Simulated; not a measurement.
# Al: superlattices

Aim: for Al, find the formation energy and gap of short-period superlattices.

Computed with an electronic-structure code (DFT PBEsol, scalar-relativistic, plane waves, PAW, unless a step's input says otherwise).

2 further runs of the same task are left out: 2 set aside as unsound or not needed.

**1. The structure to begin with**

It takes space group Fm-3m (No. 225, cubic). Conventional cell: a = 4.016 Å, b = 4.016 Å, c = 4.016 Å, α = 90.00°, β = 90.00°, γ = 90.00°. Al (site symmetry m-3m) has 12 Al at 2.84 Å as nearest neighbours.

Structure file:

```xyz
1
Lattice="0.0000 2.0078 2.0078 2.0078 0.0000 2.0078 2.0078 2.0078 0.0000" Properties=species:S:1:pos:R:3 pbc="T T T"
Al    0.0000    0.0000    0.0000
```

It is the result of an earlier relaxation at this level (volume 16.19 Å³/atom; gap on the mesh: none (metal)).

**2. Building the 3/3 superlattice along [111]**

m/n counts planes of the exchanged element. Cell and atoms relax; the formation energy counts from both relaxed end members (-524.5453 eV an atom, and -11799.0360 eV an atom for Ir).

The cell holds 3 Al, 3 Ir: a = 2.774 Å, b = 2.774 Å, c = 13.590 Å, α = 90.00°, β = 90.00°, γ = 120.00°.

**3. The relaxation run**

File input.yaml:

```yaml
crystal:
  lattice:
    - [2.7739475369, 0.0, 0.0]
    - [-1.3869737684, 2.4023090357, 0.0]
    - [0.0, 0.0, 13.5895120773]
  atoms:
    - { symbol: Al, position: [0.0, 0.0, 0.0] }
    - { symbol: Al, position: [0.3333333333, 0.6666666667, 0.1666666667] }
    - { symbol: Al, position: [0.6666666667, 0.3333333333, 0.3333333333] }
    - { symbol: Ir, position: [1.0, 0.0, 0.5] }
    - { symbol: Ir, position: [0.3333333333, 0.6666666667, 0.6666666667] }
    - { symbol: Ir, position: [0.6666666667, 0.3333333333, 0.8333333333] }
basis:
  ecutwfc: 420
kpoints:
  mp_grid: { grid: [12, 12, 4] }
hamiltonian:
  xc: pbesol
scf:
  occupations: { method: gaussian, width: 0.1 }
output:
  forces: true
  stress: true
  eigenvalues: true
  populations: true
relax:
  adjacent_minimum: "off"
  f_tol: 0.01
  max_steps: 45
  cell: { stress_tol: 0.05 }
```

Launch:

```
dft run input.yaml --threads 2 --pin off --max-ram 5120MiB --backend cpu --events-out ev --progress --plain --runs-dir out
```

Output, shortened:

```text
Warning: RAYON_NUM_THREADS=2 ignored (pool sized by the plan → 2); use --threads N
[...]
Pseudopotentials: kind: paw
Pseudopotential: Al, paw, valence charge 3, recommended cutoff 420 eV (normal), Al.paw
Pseudopotential: Ir, paw, valence charge 17, recommended cutoff 420 eV (normal), Ir.paw
Functional definition: PBEsol
[...]
Crystal: 6 atoms, lattice volume = 90.559 Å³
Basis set: ecut = 420 eV, 1773 PW (Γ), exchange–correlation on 40×40×192 points (8 copies of the dense FFT grid, shifted against one another)
Bands: 36, of which v1, the nominal top of the filled ones, is band 30 counted from 1 (29 counted from 0)
Symmetry: 12 space group operations
Space group: P-3m1 (ITA 164), of the structure as read, at distance tolerance 4.5e-5 Å
k-points: 69 of 576
[...]
SCF iter   1: F=—  HF=-36971.343722 eV  |F-HF|=—  |Δ(HF+E_count)|=         —  Δρ=1.98e-2  dr2=4.05e0  ethr=1.77e-3  ⟨swp⟩=6.4  Hψ=9957  notcnv=0
[...]
relax step   1: F+E_penalty+E_count = -36971.21189314 eV  Δ(F+E_penalty+E_count) = +0.000e0 eV  max|allowed force component| = 1.390e0 eV/Å  Δτ_max = 0.0000 Å  P = -10.038 GPa  Ω = 90.559 Å³  (8 SCF iters, dr2 threshold 1.00e-7 eV, accepted)
[...]
relax step   4: F+E_penalty+E_count = -36971.67580642 eV  Δ(F+E_penalty+E_count) = -1.927e-2 eV  max|allowed force component| = 6.275e-2 eV/Å  Δτ_max = 0.0268 Å  P = -0.034 GPa  Ω = 86.788 Å³  energy of the carried Pulay correction = +1.485e-3 eV  (6 SCF iters, dr2 threshold 6.00e-7 eV, accepted)
[...]
relax step   5: F+E_penalty+E_count = -36971.67863979 eV  Δ(F+E_penalty+E_count) = -2.833e-3 eV  max|allowed force component| = 2.669e-2 eV/Å  Δτ_max = 0.0163 Å  P = +0.086 GPa  Ω = 86.603 Å³  energy of the carried Pulay correction = +1.560e-3 eV  (6 SCF iters, dr2 threshold 6.00e-7 eV, accepted)
[...]
```

**4. The output, continued: superlattice of 3 and 3 planes along [1 1 1]**

The log, continued, shortened:

```text
SCF iter   1: F=—  HF=-36971.678728 eV  |F-HF|=—  |Δ(HF+E_count)|=         —  Δρ=4.89e-4  dr2=2.29e-3  ethr=3.78e-6  ⟨swp⟩=1.0  Hψ=9116  notcnv=0
[...]
relax step   6: F+E_penalty+E_count = -36971.67864489 eV  Δ(F+E_penalty+E_count) = -5.103e-6 eV  max|allowed force component| = 6.573e-3 eV/Å  Δτ_max = 0.0028 Å  P = -0.097 GPa  Ω = 86.693 Å³  energy of the carried Pulay correction = +1.524e-3 eV  (6 SCF iters, dr2 threshold 4.45e-8 eV, accepted)
[...]
relax step   7: F+E_penalty+E_count = -36971.67868700 eV  Δ(F+E_penalty+E_count) = -4.210e-5 eV  max|allowed force component| = 6.715e-5 eV/Å  Δτ_max = 0.0006 Å  P = +0.004 GPa  Ω = 86.645 Å³  energy of the carried Pulay correction = +1.543e-3 eV  (6 SCF iters, dr2 threshold 4.10e-8 eV, accepted)
[...]
    - [2.7866480568085272, -2.899970917893614e-11, -1.2293310203978068e-33]
    - [-1.3933240283791493, 2.4133080086172263, -1.445912347901577e-33]
    - [-6.022467450041808e-33, -1.1656388612984146e-32, 12.883977756972373]
  atoms:
    - { symbol: Al, position: [-1.7887216975739626e-34, -1.1407515752357756e-33, -0.008162228451733927] }
    - { symbol: Al, position: [0.3333333333333333, 0.6666666666666666, 0.16666666666666669] }
    - { symbol: Al, position: [0.6666666666666667, 0.33333333333333337, 0.34149556178506735] }
    - { symbol: Ir, position: [1.0, -1.6155847402273007e-27, 0.4955781680094493] }
    - { symbol: Ir, position: [0.3333333333333333, 0.6666666666666666, 0.6666666666666667] }
    - { symbol: Ir, position: [0.6666666666666667, 0.33333333333333337, 0.8377551653238839] }
--- Löwdin populations: 6 sites ---
  site symbol       q [e]
     0     Al      3.0285
     1     Al      3.0419
     2     Al      3.0285
     3     Ir     16.7461
     4     Ir     16.7949
     5     Ir     16.7461
  spilling = 0.010236 (of n_electrons = 60.000000)
```

Run time: 47 s. Hardware: 2 threads of Intel Xeon Platinum 8259CL at 2.50GHz (Skylake/Cascade Lake), shared host; peak memory 0.56 GiB.

Step by step:

```csv
step,energy from step 1 (eV/cell),largest force component (eV/Å),pressure (GPa),volume (Å³)
1,0.0000,1.3904,-10.04,90.56
2,-0.3121,0.9029,10.33,83.79
3,-0.4446,0.3324,0.13,86.77
4,-0.4639,0.0628,-0.03,86.79
5,-0.4667,0.0267,0.09,86.60
6,-0.4668,0.0066,-0.10,86.69
7,-0.4668,0.0001,0.00,86.65
8,-0.4655,0.0004,0.01,86.65
```

Step 1 is the start. Step 8 repeats the geometry before on a plane-wave basis chosen anew for that cell, so the energy can jump there without any move; the table keeps such jumps.

| input's cell | before | after | change |
| --- | --- | --- | --- |
| a (Å) | 2.774 | 2.787 | +0.5 % |
| b (Å) | 2.774 | 2.787 | +0.5 % |
| c (Å) | 13.590 | 12.884 | -5.2 % |
| volume (Å³/atom) | 15.09 | 14.44 | -4.3 % |

The largest move, 0.11 Å, apart from the change of the cell, is shared by several atoms, Al3 among them.

Per atom:

```csv
atom,Löwdin electrons
Al1,3.03
Al2,3.04
Al3,3.03
Ir4,16.75
Ir5,16.79
Ir6,16.75
```

The Löwdin counts miss 0.61 of the 60 electrons, which the atomic orbitals do not span, so they are no charges.

**5. Variant: symmetry.detect false**

File input.yaml:

```yaml
crystal:
  lattice:
    - [2.7866480568, 0.0, 0.0]
    - [-1.3933240284, 2.4133080086, 0.0]
    - [0.0, 0.0, 12.883977757]
  atoms:
    - { symbol: Al, position: [0.0, 0.0, -0.0081622285] }
    - { symbol: Al, position: [0.3333333333, 0.6666666667, 0.1666666667] }
    - { symbol: Al, position: [0.6666666667, 0.3333333333, 0.3414955618] }
    - { symbol: Ir, position: [1.0, 0.0, 0.495578168] }
    - { symbol: Ir, position: [0.3333333333, 0.6666666667, 0.6666666667] }
    - { symbol: Ir, position: [0.6666666667, 0.3333333333, 0.8377551653] }
  symmetry: { detect: false }
basis:
  ecutwfc: 420
kpoints:
  mp_grid: { grid: [12, 12, 4] }
hamiltonian:
  xc: pbesol
scf:
  occupations: { method: gaussian, width: 0.1 }
output:
  forces: true
  eigenvalues: true
  stress: true
```

Launch:

```
dft run input.yaml --threads 2 --pin off --max-ram 5120MiB --backend cpu --events-out ev --progress --plain --runs-dir out
```

Output, shortened:

```text
Warning: RAYON_NUM_THREADS=2 ignored (pool sized by the plan → 2); use --threads N
[...]
[... 4 set-up lines as earlier in the session ...]
[...]
Crystal: 6 atoms, lattice volume = 86.645 Å³
Basis set: ecut = 420 eV, 1711 PW (Γ), exchange–correlation on 40×40×180 points (8 copies of the dense FFT grid, shifted against one another)
Bands: 36, of which v1, the nominal top of the filled ones, is band 30 counted from 1 (29 counted from 0)
Symmetry: 1 space group operations
k-points: 292 of 576 (time reversal used)
[...]
SCF iter   1: F=—  HF=-36971.735040 eV  |F-HF|=—  |Δ(HF+E_count)|=         —  Δρ=1.51e-2  dr2=1.76e0  ethr=1.77e-3  ⟨swp⟩=6.3  Hψ=42840  notcnv=0
[...]
SCF iter   7: F=-36971.677345 eV  HF=-36971.677345 eV  |F-HF|=6.05e-9  |Δ(HF+E_count)|=   5.33e-8  Δρ=2.77e-6  dr2=9.16e-9  ethr=1.67e-10  ⟨swp⟩=6.8  Hψ=38258  notcnv=0
[...]
SCF converged after 7 iterations
Free energy (F): -36971.677345 eV
[...]
E sigma→0 (E₀):  -36971.666718 eV
Entropy (-TS):   -0.021255 eV (-3.542 meV/atom)
Fermi energy:    17.031238 eV
[...]
--- Forces (eV/Å), atoms counted from 1 ---
  atom   1  Al    -0.00000000    -0.00000001     0.00012246
  atom   2  Al     0.00000000    -0.00000000     0.00000617
  atom   3  Al    -0.00000000     0.00000002    -0.00012072
  atom   4  Ir     0.00000000    -0.00000000    -0.00038584
  atom   5  Ir     0.00000000    -0.00000002     0.00000668
  atom   6  Ir    -0.00000002     0.00000000     0.00038557
[...]
--- Stress (GPa, compression-positive) ---
        0.013048      -0.000000      -0.000000
       -0.000000       0.013048       0.000000
       -0.000000       0.000000      -0.008844
  P = ⅓ Tr σ = 0.0058 GPa (0.058 kbar)
--- Band table (eV; the first three rows and the last of 292) ---
[...]
```

Run time: 30 s. Hardware: 2 threads of Intel Xeon Platinum 8259CL at 2.50GHz (Skylake/Cascade Lake), shared host; peak memory 0.89 GiB.

```csv
run,ending,energy change,pressure (GPa),gap (eV),force (eV/Å),cycles,time
step 3,converged,0,0.0,0.00,0.00,-,47 s
variant,converged,0.0 meV/atom,0.0,0.00,0.00,7,30 s
```

Same state: the changed use of symmetry leaves the energy within 0.5 meV/atom.

From the relaxation run:

* formation energy (meV/atom): -153.8
* volume (Å³/atom): 14.44
* gap on the mesh (eV): 0

**6. What came out**

```
                                               quantity                                                                         value
 2/4 superlattice along [110] (run before this session)  formation energy -412.7 meV/atom; volume 13.91 Å³/atom; gap on the mesh 0 eV
 5/1 superlattice along [001] (run before this session)  formation energy -295.9 meV/atom; volume 15.45 Å³/atom; gap on the mesh 0 eV
 1/3 superlattice along [110] (run before this session)  formation energy -300.7 meV/atom; volume 13.95 Å³/atom; gap on the mesh 0 eV
                           3/3 superlattice along [111]  formation energy -153.8 meV/atom; volume 14.44 Å³/atom; gap on the mesh 0 eV
step 5, run with symmetry.detect false (against step 3)                                                                  0.0 meV/atom
```

The formation energy is lowest for the 2/4 superlattice along [110] (-412.7 meV/atom) and highest for the 3/3 superlattice along [111] (-153.8 meV/atom). A negative formation energy favours this order over the separate end members. The starts' symmetry was kept, so distortions that break it were not tested. The runs treat Ir without spin-orbit coupling.
